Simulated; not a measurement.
**Sb: response to strain**

Aim: deform Sb (equal xy, yz and zx engineering shear strains of +1 %) and compute stress, forces and field gradients with LAPW, PAW and all-electron datasets made for the crystal.

Program: an electronic-structure code. Level of theory: DFT PBEsol, scalar-relativistic. These are calculated values, not measurements.

## (1) The starting structure

Symmetry: Pm-3m, No. 221, cubic system. The conventional cell has a = 3.160 Å, b = 3.160 Å, c = 3.160 Å, α = 90.00°, β = 90.00°, γ = 90.00°. Around Sb (site symmetry m-3m) lie 6 Sb at 3.16 Å.

As a file:

```
CELL_PARAMETERS angstrom
3.16000 0.00000 0.00000
0.00000 3.16000 0.00000
0.00000 0.00000 3.16000
ATOMIC_POSITIONS crystal
Sb 0.00000 0.00000 0.00000
```

## (2) After the deformation

Space group Pm-3m before, R-3m after.

## (3) Full-potential LAPW

Contents of input.yaml:

```yaml
crystal:
  lattice:
    - [3.16, 0.0158, 0.0158]
    - [0.0158, 3.16, 0.0158]
    - [0.0158, 0.0158, 3.16]
  atoms:
    - { symbol: Sb, position: [0.0, 0.0, 0.0] }
kpoints:
  mp_grid: { grid: [13, 13, 13] }
  band_path:
    path:
      - [0.0, 0.0, 0.0]
      - [0.5, 0.5, 0.5]
      - [0.5098274679, 0.4901725321, 0.5]
      - [0.5, -0.4901725321, 0.4901725321]
      - [0.5, 0.0, 0.0]
      - [0.0, 0.0, 0.0]
      - [0.4950862661, -0.4950862661, 0.0]
      - [0.5049137339, 0.0, 0.4950862661]
      - [0.5, 0.0, 0.5]
    npoints: 5
scf:
  occupations: { method: fermi_dirac, width: 0.05 }
hamiltonian:
  xc: pbesol
  pseudopotentials: { kind: all_electron, lapw: { basis_error: 0.001 } }
output:
  forces: true
  stress: true
  eigenvalues: true
```

The run is started by

```bash
$ dft run input.yaml --threads 1 --pin off --max-ram 3072MiB --backend cpu --events-out ev --progress --plain --runs-dir out
```

The log of the run, shortened:

```text
LAPW: plane waves up to 6.955 Å⁻¹, error target 1.0e-3 eV per atom; small_component_spin mean_spin; Sb in spheres of 1.580 Å, 23 of its electrons in bands, Dirac shells []
[...]
Pseudopotentials: kind: all_electron
Pseudopotential: Sb, LAPW, valence charge 23, Koelling and Harmon's equation, gaussian nucleus
Functional definition: PBEsol
[...]
Crystal: 1 atoms, lattice volume = 31.552 Å³
Basis set: ecut = 184.2781365753382 eV, 179 PW (Γ), exchange–correlation at level 2
Bands: 16, of which v1, the nominal top of the filled ones, is band 12 counted from 1 (11 counted from 0)
Symmetry: 12 space group operations
Space group: R-3m (ITA 166), of the structure as read, at distance tolerance 3.2e-5 Å
k-points: 231 of 2197
[...]
SCF iter   1: F=—  HF=-176291.755418 eV  |F-HF|=—  |Δ(HF+E_count)|=         —  Δρ=8.13e-3  dr2=1.36e-2  ethr=5.87e-5  ⟨swp⟩=3.1  Hψ=25882  notcnv=0
[...]
SCF iter   6: F=-176291.751494 eV  HF=-176291.751494 eV  |F-HF|=8.44e-10  |Δ(HF+E_count)|=   3.85e-7  Δρ=1.09e-6  dr2=3.07e-10  ethr=7.69e-10  ⟨swp⟩=3.0  Hψ=10895  notcnv=0
[...]
NSCF: frozen V_eff on 41 k-points
SCF converged after 6 iterations
Free energy (F): -176291.751494 eV
[...]
E sigma→0 (E₀):  -176291.750047 eV
Entropy (-TS):   -0.002893 eV (-2.893 meV/atom)
Fermi energy:    11.552913 eV
[...]
--- Forces (eV/Å), atoms counted from 1 ---
  atom   1  Sb    -0.00000000    -0.00000000    -0.00000000
[...]
--- Stress (GPa, compression-positive) ---
       -4.896538      -0.153813      -0.153813
       -0.153813      -4.896538      -0.153813
       -0.153813      -0.153813      -4.896538
  P = ⅓ Tr σ = -4.8965 GPa (-48.965 kbar)
--- Band table (eV; the first three rows and the last of 231) ---
  k-point 0: bands = ["-132.5094", "-85.5330", "-85.5311", "-85.5311", "-17.5330", "-17.5330", "-17.3882", "-17.3870", "-17.3870", "-0.4774", "14.6005", "14.6005", "14.6667", "18.5748", "18.5748", "19.3056"]
[...]
```

Wall time 12 s (1 thread of Intel Xeon Platinum 8488C (Sapphire Rapids), shared host); peak memory 0.4 GiB.

Read from it: pressure -4.90 GPa; no gap.

## (4) PAW on the default files

Contents of input.yaml:

```yaml
crystal:
  lattice:
    - [3.16, 0.0158, 0.0158]
    - [0.0158, 3.16, 0.0158]
    - [0.0158, 0.0158, 3.16]
  atoms:
    - { symbol: Sb, position: [0.0, 0.0, 0.0] }
kpoints:
  mp_grid: { grid: [13, 13, 13] }
scf:
  occupations: { method: fermi_dirac, width: 0.05 }
hamiltonian:
  xc: pbesol
  pseudopotentials: { kind: paw }
output:
  forces: true
  stress: true
  eigenvalues: true
  efg: { contact_densities: true }
```

The run is started by

```bash
$ dft run input.yaml --threads 1 --pin off --max-ram 3072MiB --backend cpu --events-out ev --progress --plain --runs-dir out
```

The log of the run, shortened:

```text
Sb: output.efg is read without spin–orbit coupling, which moves field gradients at and beside such atoms by some per cent and up to a factor of two; PAW files take it under magnetization.noncollinear and magnetization.spin_orbit
[...]
Pseudopotentials: kind: paw
Pseudopotential: Sb, paw, valence charge 15, recommended cutoff 420 eV (normal)
[... 1 set-up line as earlier in the session ...]
[...]
Crystal: 1 atoms, lattice volume = 31.552 Å³
Basis set: ecut = 420 eV, 619 PW (Γ), exchange–correlation on 48×48×48 points (8 copies of the dense FFT grid, shifted against one another)
Bands: 12, of which v1, the nominal top of the filled ones, is band 8 counted from 1 (7 counted from 0)
[... 2 set-up lines as earlier in the session ...]
k-points: 231 of 2197
[...]
SCF converged after 6 iterations
Free energy (F): -6408.023830 eV
[...]
E sigma→0 (E₀):  -6408.022384 eV
Entropy (-TS):   -0.002893 eV (-2.893 meV/atom)
Fermi energy:    9.027325 eV
[...]
--- Forces (eV/Å), atoms counted from 1 ---
  atom   1  Sb     0.00000000    -0.00000000     0.00000000
[...]
--- Stress (GPa, compression-positive) ---
       -4.909373      -0.153856      -0.153856
       -0.153856      -4.909373      -0.153856
       -0.153856      -0.153856      -4.909373
  P = ⅓ Tr σ = -4.9094 GPa (-49.094 kbar)
--- PAW observables at the nuclei: V_zz in 10²¹ V/m², potentials from the cell's mean, atoms counted from 1 ---
  atom   1  Sb V_zz =    +0.775331   η = 0.0000   by run symmetry: allowed
            electrostatic potential = -8408.709268 V   contact ρ = 1348198.433088 e/Å³
--- Band table (eV; the first three rows and the last of 231) ---
  k-point 0: bands = ["-20.0598", "-20.0598", "-19.9153", "-19.9139", "-19.9139", "-3.0032", "12.0768", "12.0768", "12.1429", "16.0442", "16.0442", "16.7699"]
[...]
```

Run time: 3.8 s. Hardware: 1 thread of Intel Xeon Platinum 8488C (Sapphire Rapids), shared host; peak memory 0.45 GiB.

In short: pressure -4.91 GPa; no gap; Vzz Sb 0.78 (η = 0.00) (10²¹ V/m²).

## (5) Datasets made for this crystal

input.yaml, as its differences from that of step 4:

```diff
@@ -13,3 +13,3 @@
   xc: pbesol
-  pseudopotentials: { kind: paw }
+  pseudopotentials: { kind: all_electron, datasets: crystal }
 output:
```

The run is started by

```bash
$ dft run input.yaml --threads 1 --pin off --max-ram 3072MiB --backend cpu --events-out ev --progress --plain --runs-dir out
```

The log of the run, shortened:

```text
[...]
Sb: output.efg is read without spin–orbit coupling, which moves field gradients at and beside such atoms by some per cent and up to a factor of two; PAW files take it under magnetization.noncollinear and magnetization.spin_orbit
[...]
[... 1 set-up line as earlier in the session ...]
Pseudopotential: Sb, paw, valence charge 15, recommended cutoff 140 eV (normal), Koelling and Harmon's equation, gaussian nucleus
[... 1 set-up line as earlier in the session ...]
[...]
Crystal: 1 atoms, lattice volume = 31.552 Å³
Basis set: ecut = 140 eV, 123 PW (Γ), exchange–correlation on 30×30×30 points (8 copies of the dense FFT grid, shifted against one another)
Bands: 7, of which v1, the nominal top of the filled ones, is band 3 counted from 1 (2 counted from 0)
[... 2 set-up lines as earlier in the session ...]
k-points: 231 of 2197
[...]
Fermi energy:    11.552973 eV
[...]
  The terms above E_closure are by the made datasets' own strengths, without shells solved beside the bands.
--- Forces (eV/Å), atoms counted from 1 ---
  atom   1  Sb    -0.00000000     0.00000000    -0.00000000
[...]
--- Stress (GPa, compression-positive) ---
       -4.898536      -0.153790      -0.153790
       -0.153790      -4.898536      -0.153790
       -0.153790      -0.153790      -4.898536
  P = ⅓ Tr σ = -4.8985 GPa (-48.985 kbar)
  It holds what live shells' own plane waves past their cutoff add
--- PAW observables at the nuclei: V_zz in 10²¹ V/m², potentials from the cell's mean, atoms counted from 1 ---
  atom   1  Sb V_zz =    +0.772045   η = 0.0000   by run symmetry: allowed
            electrostatic potential = -8406.767548 V   contact ρ = 1348070.469960 e/Å³
--- Band table (eV; the first three rows and the last of 231) ---
  k-point 0: bands = ["-0.4774", "14.6006", "14.6006", "14.6668", "18.5747"]
[...]
```

Run time: 4.6 s. Hardware: 1 thread of Intel Xeon Platinum 8488C (Sapphire Rapids), shared host; peak memory 0.39 GiB.

In short: pressure -4.90 GPa; no gap; Vzz Sb 0.77 (η = 0.00) (10²¹ V/m²).

## (6) Stress and forces compared

Stress (GPa, compression positive):

| method | xx | yy | zz | yz | xz | xy |
| --- | --- | --- | --- | --- | --- | --- |
| LAPW | -4.90 | -4.90 | -4.90 | -0.15 | -0.15 | -0.15 |
| PAW | -4.91 | -4.91 | -4.91 | -0.15 | -0.15 | -0.15 |
| crystal datasets | -4.90 | -4.90 | -4.90 | -0.15 | -0.15 | -0.15 |

```
          method  pressure (GPa)  Vzz Sb (10²¹ V/m²)  SCF cycles, all passes
            LAPW           -4.90                   –                       6
             PAW           -4.91                0.78                       6
crystal datasets           -4.90                0.77                       6
```

## (7) Results

| quantity | value |
| --- | --- |
| pressure | LAPW -4.90, PAW -4.91, crystal datasets -4.90 GPa |
| largest shear or deviatoric stress (LAPW) | 0.15 GPa |

What this shows: The largest part of the stress beyond the pressure is 0.15 GPa in size. No run of the undeformed cell stands beside it, so the pressure holds what the given cell had before the change. PAW: stress within 0.01 GPa of LAPW. Crystal datasets: stress within 0.01 GPa of LAPW. Spin-orbit coupling is left out, though the cell holds Sb; in elements this heavy it can shift bands and gaps by tenths of an eV.
